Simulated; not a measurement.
# AlRu: an energy map of one atom, part 2 of 2

The task, for AlRu: map the energy of atom 1 (Al) over a plane.

DFT r2SCAN, scalar-relativistic, plane waves, PAW. Earlier steps stand in the parts before.

### Step 7. At p = -0.450, q = -0.225

input.yaml reads:

```yaml
crystal:
  lattice:
    - [2.9916, 0.0, 0.0]
    - [0.0, 2.9916, 0.0]
    - [0.0, 0.0, 2.9916]
  atoms:
    - { symbol: Al, position: [-0.1504211793, 0.0, -0.0752105897] }
    - { symbol: Ru, position: [0.5, 0.5, 0.5] }
basis:
  ecutwfc: 350.0
kpoints:
  mp_grid: { grid: [8, 8, 8] }
hamiltonian:
  xc: r2scan
scf:
  occupations: { method: gaussian, width: 0.15 }
output:
  forces: true
  stress: true
  eigenvalues: true
```

Started as:

```sh
$ dft run input.yaml --threads 1 --pin off --max-ram 2560MiB --backend cpu --events-out ev --progress --plain --runs-dir out
```

Log:

```text
Warning: basis.ecutwfc = 350 eV is below the records' recommended 500 eV, and the density's cutoff is lower with it unless basis.ecutrho_ratio is high enough to keep the records' density cutoff: compare with a run at a higher cutoff
Warning: RAYON_NUM_THREADS=1 ignored (pool sized by the plan → 1); use --threads N
Engine: dft, aarch64-unknown-linux-gnu
Pseudopotentials: kind: paw
Pseudopotential: Al, paw, valence charge 3, recommended cutoff 500 eV (meta_gga), Al.paw
Pseudopotential: Ru, paw, valence charge 16, recommended cutoff 500 eV (meta_gga), Ru.paw
Functional definition: r2SCAN
  parameter k0 = 0.174
  parameter k1 = 0.065
  parameter a1 = 4.9479
  exchange = r2scan_x(k0 = k0, k1 = k1, a1 = a1)
  correlation = r2scan_c
Crystal: 2 atoms, lattice volume = 26.774 Å³
Basis set: ecut = 350 eV, 389 PW (Γ), exchange–correlation on 80×80×80 points (64 copies of the dense FFT grid, shifted against one another)
Bands: 14, of which v1, the nominal top of the filled ones, is band 10 counted from 1 (9 counted from 0)
Symmetry: 2 space group operations
Space group: Pm (ITA 6), of the structure as read, at distance tolerance 3.0e-5 Å
k-points: 170 of 512 (time reversal used)
Non-local potential: Al, projectors of the file, l = 0: 2, l = 1: 2, l = 2: 1
Non-local potential: Ru, projectors of the file, l = 0: 3, l = 1: 2, l = 2: 2, l = 3: 1
PAW form: soft (Blöchl's): semilocal exchange-correlation on the pseudo side does not see the compensation charge
PAW frozen core: Al, regenerated for the run's functional (the file was generated under x = pbe(κ = 0.804, μ = 0.2195149727645171), c = pbe(β = 0.06672455060314922))
PAW frozen core: Ru, regenerated for the run's functional (the file was generated under x = pbe(κ = 0.804, μ = 0.2195149727645171), c = pbe(β = 0.06672455060314922))
PAW one-centre angular grid: Al, 302 points (default); XC on 160 Gauss nodes
PAW one-centre angular grid: Ru, 590 points (default); XC on 160 Gauss nodes
Initial density: superposition of atomic densities (neutral atoms: chi_scale 0, normalization atom), corrected by the library's trained network
Initial wavefunctions: pseudopotential atomic-orbital guess
Functional: x = r2scan, c = r2scan; τ floored in thin density (d = 2e-4 eV/Å³)
SCF iter   1: F=—  HF=-6431.387350 eV  |F-HF|=—  |Δ(HF+E_count)|=         —  Δρ=8.77e-3  dr2=8.06e-3  dr2_τ=3.65e-2  ethr=1.77e-3  ⟨swp⟩=5.1  Hψ=12429  notcnv=0
preconditioner: auto → none  [metal: Δε(μ)=0.008 eV  Ē_g=9.613 eV  σ=0.150 eV  W_gap=0.03  n_scr=6 (ndim 8)  ℏωp=23.8 eV  f_vac=0.000  D(μ)=1.82/eV (n_scr^D=18)  sad-step TF]
SCF iter   2: F=—  HF=-6431.413582 eV  |F-HF|=—  |Δ(HF+E_count)|=   2.62e-2  Δρ=5.29e-3  dr2=3.52e-3  dr2_τ=1.77e-4  ethr=4.24e-5  ⟨swp⟩=2.2  Hψ=4973  notcnv=0
SCF iter   3: F=—  HF=-6431.414058 eV  |F-HF|=—  |Δ(HF+E_count)|=   4.75e-4  Δρ=1.85e-3  dr2=1.23e-3  dr2_τ=8.69e-5  ethr=1.85e-5  ⟨swp⟩=2.0  Hψ=3869  notcnv=0
SCF iter   4: F=—  HF=-6431.413842 eV  |F-HF|=—  |Δ(HF+E_count)|=   2.15e-4  Δρ=9.47e-4  dr2=2.72e-4  dr2_τ=3.64e-5  ethr=6.46e-6  ⟨swp⟩=2.2  Hψ=3302  notcnv=0
SCF iter   5: F=—  HF=-6431.413789 eV  |F-HF|=—  |Δ(HF+E_count)|=   5.31e-5  Δρ=2.42e-4  dr2=9.73e-6  dr2_τ=6.32e-7  ethr=1.43e-6  ⟨swp⟩=2.4  Hψ=3225  notcnv=0
SCF iter   6: F=—  HF=-6431.413789 eV  |F-HF|=—  |Δ(HF+E_count)|=   1.96e-7  Δρ=7.04e-5  dr2=1.33e-6  dr2_τ=6.28e-8  ethr=5.12e-8  ⟨swp⟩=2.0  Hψ=3937  notcnv=0
SCF iter   7: F=-6431.413789 eV  HF=-6431.413789 eV  |F-HF|=1.18e-8  |Δ(HF+E_count)|=   1.58e-7  Δρ=1.13e-5  dr2=2.77e-8  dr2_τ=2.46e-9  ethr=5.26e-10  ⟨swp⟩=3.6  Hψ=10123  notcnv=0
SCF 1 converged in 7 iterations: F = -6431.413789 eV  dr2 = 2.77e-8
SCF converged after 7 iterations
Free energy (F): -6431.413789 eV
Harris-Foulkes:  -6431.413789 eV  (|F-HF|=1.18e-8)
Internal energy: -6431.393517 eV  (E = F + TS)
E sigma→0 (E₀):  -6431.403653 eV
Entropy (-TS):   -0.020272 eV (-10.136 meV/atom)
Fermi energy:    15.852536 eV
--- Per-component energies (eV) ---
  E_band       = -137.531648
  E_kinetic    = 547.619709
  E_local      = -1825.947856  (includes V_loc(G=0)·N_el)
  E_nonlocal   = 355.781799
  E_hartree    = 650.880563
  E_xc         = -223.772577
  E_vxc        = -302.649456  (∫ρ·V_xc dr)
  E_paw        = -3954.199005  (= ΣΔE_a)
  E_vpaw       = -234.814321  (= ΣTr[D̂ρ^β])
  E_aug_tail   = -0.000160  (compensation charges beyond the density's cutoff)
  E_vtau       = 20.724686  (kinetic-family band-sum trace: ∫τ·v_τ [+ j·A + Jᵃ·Aᵃ] dr)
  E_ewald      = -1981.384926
  E_core_change = -0.371064  (= ΣΔE_core)
  E_smearing   = -0.020272  (= −TS)
  E_closure    = 0.000000  (closes the sum)
  Σ components = -6431.413789   (vs F -6431.413789, Δ=0.00e0)
--- Forces (eV/Å), atoms counted from 1 ---
  atom   1  Al     3.81898714     0.00000000     2.77342982
  atom   2  Ru    -3.81904686     0.00000000    -2.77343134
  max |Σ_I F_I| component: 5.97e-5 eV/Å
--- Stress (GPa, compression-positive) ---
        7.204341       0.000000      14.654290
        0.000000      26.841704       0.000000
       14.654290       0.000000      19.414532
  P = ⅓ Tr σ = 17.8202 GPa (178.202 kbar)
--- Band table (eV; the first three rows and the last of 170) ---
  k-point 0: bands = ["-57.9188", "-27.1627", "-27.1536", "-27.0784", "5.9195", "11.9150", "12.1089", "15.5587", "16.0424", "16.1272", "22.5256", "22.7928", "23.2609", "27.6799"]
  k-point 1: bands = ["-57.9167", "-27.1901", "-27.1509", "-27.0835", "6.2359", "12.0131", "12.2234", "15.2706", "15.7269", "16.0836", "21.2007", "23.3918", "23.8915", "27.0884"]
  k-point 2: bands = ["-57.9105", "-27.2667", "-27.1440", "-27.0839", "7.1368", "12.1135", "12.4598", "14.6075", "15.0923", "16.0979", "19.3359", "24.8410", "25.1014", "25.8456"]
  k-point 169: bands = ["-57.8678", "-27.3421", "-27.3372", "-27.2531", "10.8391", "11.1229", "11.2200", "17.6155", "17.6440", "18.5929", "20.0739", "20.1234", "20.6683", "25.1127"]
```

Run time: 7.5 s. Hardware: 1 thread of Arm Neoverse V2, shared host; peak memory 0.36 GiB.

### Step 8. p = -0.225, q = 0.000

Changes to input.yaml since step 7:

```diff
@@ -6,3 +6,3 @@
   atoms:
-    - { symbol: Al, position: [-0.1504211793, 0.0, -0.0752105897] }
+    - { symbol: Al, position: [-0.0752105897, 0.0, 0.0] }
     - { symbol: Ru, position: [0.5, 0.5, 0.5] }
```

Started as:

```sh
$ dft run input.yaml --threads 1 --pin off --max-ram 2560MiB --backend cpu --events-out ev --progress --plain --runs-dir out
```

Log:

```text
Warning: basis.ecutwfc = 350 eV is below the records' recommended 500 eV, and the density's cutoff is lower with it unless basis.ecutrho_ratio is high enough to keep the records' density cutoff: compare with a run at a higher cutoff
Warning: RAYON_NUM_THREADS=1 ignored (pool sized by the plan → 1); use --threads N
[... 10 set-up lines as earlier in the session ...]
Crystal: 2 atoms, lattice volume = 26.774 Å³
Basis set: ecut = 350 eV, 389 PW (Γ), exchange–correlation on 80×80×80 points (64 copies of the dense FFT grid, shifted against one another)
Bands: 14, of which v1, the nominal top of the filled ones, is band 10 counted from 1 (9 counted from 0)
[... 2 set-up lines as earlier in the session ...]
k-points: 75 of 512 (time reversal used)
[... 10 set-up lines as earlier in the session ...]
SCF iter   1: F=—  HF=-6432.276778 eV  |F-HF|=—  |Δ(HF+E_count)|=         —  Δρ=8.47e-3  dr2=6.84e-3  dr2_τ=2.63e-2  ethr=1.77e-3  ⟨swp⟩=4.9  Hψ=5278  notcnv=0
preconditioner: auto → none  [metal: Δε(μ)=0.043 eV  Ē_g=9.447 eV  σ=0.150 eV  W_gap=0.16  n_scr=6 (ndim 8)  ℏωp=23.8 eV  f_vac=0.000  D(μ)=1.95/eV (n_scr^D=18)  sad-step TF]
SCF iter   2: F=—  HF=-6432.297572 eV  |F-HF|=—  |Δ(HF+E_count)|=   2.08e-2  Δρ=5.26e-3  dr2=3.38e-3  dr2_τ=1.14e-4  ethr=3.60e-5  ⟨swp⟩=2.2  Hψ=2283  notcnv=0
SCF iter   3: F=—  HF=-6432.298164 eV  |F-HF|=—  |Δ(HF+E_count)|=   5.91e-4  Δρ=3.23e-3  dr2=3.95e-3  dr2_τ=2.90e-4  ethr=1.78e-5  ⟨swp⟩=2.0  Hψ=1481  notcnv=0
SCF iter   4: F=—  HF=-6432.297329 eV  |F-HF|=—  |Δ(HF+E_count)|=   8.34e-4  Δρ=6.75e-4  dr2=1.00e-4  dr2_τ=2.05e-5  ethr=1.78e-5  ⟨swp⟩=2.2  Hψ=1408  notcnv=0
SCF iter   5: F=—  HF=-6432.297313 eV  |F-HF|=—  |Δ(HF+E_count)|=   1.63e-5  Δρ=1.76e-4  dr2=5.35e-6  dr2_τ=3.89e-7  ethr=5.28e-7  ⟨swp⟩=2.7  Hψ=1685  notcnv=0
SCF iter   6: F=—  HF=-6432.297317 eV  |F-HF|=—  |Δ(HF+E_count)|=   4.01e-6  Δρ=3.35e-5  dr2=2.10e-7  dr2_τ=2.23e-8  ethr=2.82e-8  ⟨swp⟩=2.4  Hψ=1461  notcnv=0
SCF iter   7: F=-6432.297317 eV  HF=-6432.297317 eV  |F-HF|=1.58e-9  |Δ(HF+E_count)|=   2.79e-9  Δρ=6.04e-6  dr2=9.03e-9  dr2_τ=7.30e-10  ethr=5.26e-10  ⟨swp⟩=4.9  Hψ=3770  notcnv=0
SCF 1 converged in 7 iterations: F = -6432.297317 eV  dr2 = 9.03e-9
SCF converged after 7 iterations
Free energy (F): -6432.297317 eV
Harris-Foulkes:  -6432.297317 eV  (|F-HF|=1.58e-9)
Internal energy: -6432.275217 eV  (E = F + TS)
E sigma→0 (E₀):  -6432.286267 eV
Entropy (-TS):   -0.022100 eV (-11.050 meV/atom)
Fermi energy:    15.996906 eV
--- Per-component energies (eV) ---
  E_band       = -136.229889
  E_kinetic    = 544.431029
  E_local      = -1803.705966  (includes V_loc(G=0)·N_el)
  E_nonlocal   = 354.131076
  E_hartree    = 641.874399
  E_xc         = -223.087887
  E_vxc        = -301.691126  (∫ρ·V_xc dr)
  E_paw        = -3953.414316  (= ΣΔE_a)
  E_vpaw       = -233.785110  (= ΣTr[D̂ρ^β])
  E_aug_tail   = -0.000172  (compensation charges beyond the density's cutoff)
  E_vtau       = 20.640603  (kinetic-family band-sum trace: ∫τ·v_τ [+ j·A + Jᵃ·Aᵃ] dr)
  E_ewald      = -1992.132317
  E_core_change = -0.371064  (= ΣΔE_core)
  E_smearing   = -0.022100  (= −TS)
  E_closure    = 0.000000  (closes the sum)
  Σ components = -6432.297317   (vs F -6432.297317, Δ=0.00e0)
--- Forces (eV/Å), atoms counted from 1 ---
  atom   1  Al     1.72893115     0.00000000     0.00000000
  atom   2  Ru    -1.72885892     0.00000000     0.00000000
  max |Σ_I F_I| component: 7.22e-5 eV/Å
--- Stress (GPa, compression-positive) ---
       -0.641459      -0.000000       0.000000
       -0.000000       3.678160       0.000000
        0.000000       0.000000       3.678160
  P = ⅓ Tr σ = 2.2383 GPa (22.383 kbar)
--- Band table (eV; the first three rows and the last of 75) ---
  k-point 0: bands = ["-57.9082", "-27.0877", "-27.0877", "-27.0857", "5.8333", "12.2311", "12.2660", "16.0550", "16.1259", "16.1259", "22.5592", "22.5592", "22.6036", "27.4921"]
  k-point 1: bands = ["-57.9062", "-27.1223", "-27.0849", "-27.0830", "6.1487", "12.3244", "12.3749", "15.6837", "15.7775", "16.1663", "21.1539", "23.1584", "23.3148", "26.8232"]
  k-point 2: bands = ["-57.9001", "-27.2048", "-27.0779", "-27.0759", "7.0509", "12.3289", "12.6547", "14.9683", "15.0890", "16.2483", "19.3320", "24.5987", "24.7037", "25.4365"]
  k-point 74: bands = ["-57.8574", "-27.2639", "-27.2639", "-27.2593", "10.9960", "11.0902", "11.0902", "17.7738", "17.7796", "19.0430", "20.2199", "20.2199", "20.4026", "24.9907"]
```

Run time: 3.5 s. Hardware: 1 thread of Arm Neoverse V2, shared host; peak memory 0.32 GiB.

### Step 9. At p = -0.225, q = -0.225

Changes to input.yaml since step 8:

```diff
@@ -6,3 +6,3 @@
   atoms:
-    - { symbol: Al, position: [-0.0752105897, 0.0, 0.0] }
+    - { symbol: Al, position: [-0.0752105897, 0.0, -0.0752105897] }
     - { symbol: Ru, position: [0.5, 0.5, 0.5] }
```

Started as:

```sh
$ dft run input.yaml --threads 1 --pin off --max-ram 2560MiB --backend cpu --events-out ev --progress --plain --runs-dir out
```

Log:

```text
[... 36 lines left out ...]
SCF 1 converged in 7 iterations: F = -6432.071788 eV  dr2 = 9.93e-9
SCF converged after 7 iterations
Free energy (F): -6432.071788 eV
Harris-Foulkes:  -6432.071788 eV  (|F-HF|=2.63e-9)
Internal energy: -6432.050782 eV  (E = F + TS)
E sigma→0 (E₀):  -6432.061285 eV
Entropy (-TS):   -0.021006 eV (-10.503 meV/atom)
Fermi energy:    15.965925 eV
--- Per-component energies (eV) ---
  E_band       = -136.482374
  E_kinetic    = 545.316399
  E_local      = -1809.710798  (includes V_loc(G=0)·N_el)
  E_nonlocal   = 354.573819
  E_hartree    = 644.352152
  E_xc         = -223.277231
  E_vxc        = -301.958715  (∫ρ·V_xc dr)
  E_paw        = -3953.627843  (= ΣΔE_a)
  E_vpaw       = -234.067948  (= ΣTr[D̂ρ^β])
  E_aug_tail   = -0.000140  (compensation charges beyond the density's cutoff)
  E_vtau       = 20.664495  (kinetic-family band-sum trace: ∫τ·v_τ [+ j·A + Jᵃ·Aᵃ] dr)
  E_ewald      = -1989.306077
  E_core_change = -0.371064  (= ΣΔE_core)
  E_smearing   = -0.021006  (= −TS)
  E_closure    = -0.000000  (closes the sum)
  Σ components = -6432.071788   (vs F -6432.071788, Δ=0.00e0)
--- Forces (eV/Å), atoms counted from 1 ---
  atom   1  Al     1.98858262     0.00000000     1.98858262
  atom   2  Ru    -1.98858042     0.00000000    -1.98858042
  max |Σ_I F_I| component: 2.20e-6 eV/Å
--- Stress (GPa, compression-positive) ---
        4.658632       0.000000       7.671915
        0.000000       9.670608       0.000000
        7.671915       0.000000       4.658632
  P = ⅓ Tr σ = 6.3293 GPa (63.293 kbar)
--- Band table (eV; the first three rows and the last of 105) ---
  k-point 0: bands = ["-57.9029", "-27.1066", "-27.0955", "-27.0714", "5.8570", "12.1653", "12.2085", "15.8895", "16.1043", "16.1710", "22.4842", "22.6265", "22.8639", "27.5941"]
  k-point 1: bands = ["-57.9009", "-27.1305", "-27.0928", "-27.0792", "6.1696", "12.2644", "12.3099", "15.6249", "15.7635", "16.1115", "21.2322", "23.2129", "23.3762", "26.9597"]
  k-point 2: bands = ["-57.8948", "-27.2080", "-27.0858", "-27.0768", "7.0624", "12.2950", "12.5630", "14.9501", "15.0858", "16.1622", "19.3969", "24.6219", "24.7234", "25.5854"]
  k-point 104: bands = ["-57.8521", "-27.2824", "-27.2738", "-27.2467", "11.0190", "11.0348", "11.1223", "17.7452", "17.7480", "18.9035", "20.2262", "20.2957", "20.3628", "24.9772"]
```

Run time: 4.8 s. Hardware: 1 thread of Arm Neoverse V2, shared host; peak memory 0.33 GiB.

### Step 10. Results of the scan

Energy above the undisturbed cell in eV/cell; points alike by symmetry are filled in, and a dash was not computed:

```csv
p \ q,-0.450,-0.225,0.000,0.225,0.450
-0.450,1.999,1.080,0.767,1.080,1.999
-0.225,1.080,0.422,0.197,0.422,1.080
0.000,0.767,0.197,0.000,0.197,0.767
0.225,1.080,0.422,0.197,0.422,1.080
0.450,1.999,1.080,0.767,1.080,1.999
```

Pressure in GPa:

| p \ q | -0.450 | -0.225 | 0.000 | 0.225 | 0.450 |
| --- | --- | --- | --- | --- | --- |
| -0.450 | 31.7 | 17.8 | 12.9 | 17.8 | 31.7 |
| -0.225 | 17.8 | 6.3 | 2.2 | 6.3 | 17.8 |
| 0.000 | 12.9 | 2.2 | -1.6 | 2.2 | 12.9 |
| 0.225 | 17.8 | 6.3 | 2.2 | 6.3 | 17.8 |
| 0.450 | 31.7 | 17.8 | 12.9 | 17.8 | 31.7 |

### Step 11. Results

What follows sums up all 2 parts.

```
                         quantity                                       value
                    highest point  1.999 eV/cell at (p, q) = (-0.450, -0.450)
lowest point away from the origin            0.197 eV/cell at (-0.225, 0.000)
```

Cutoff, mesh or smearing here differ from converged choices, so read the numbers with care. The undisturbed cell is the lowest computed point. In some runs cutoff or mesh lie under the advised values, so their numbers carry a basis error.
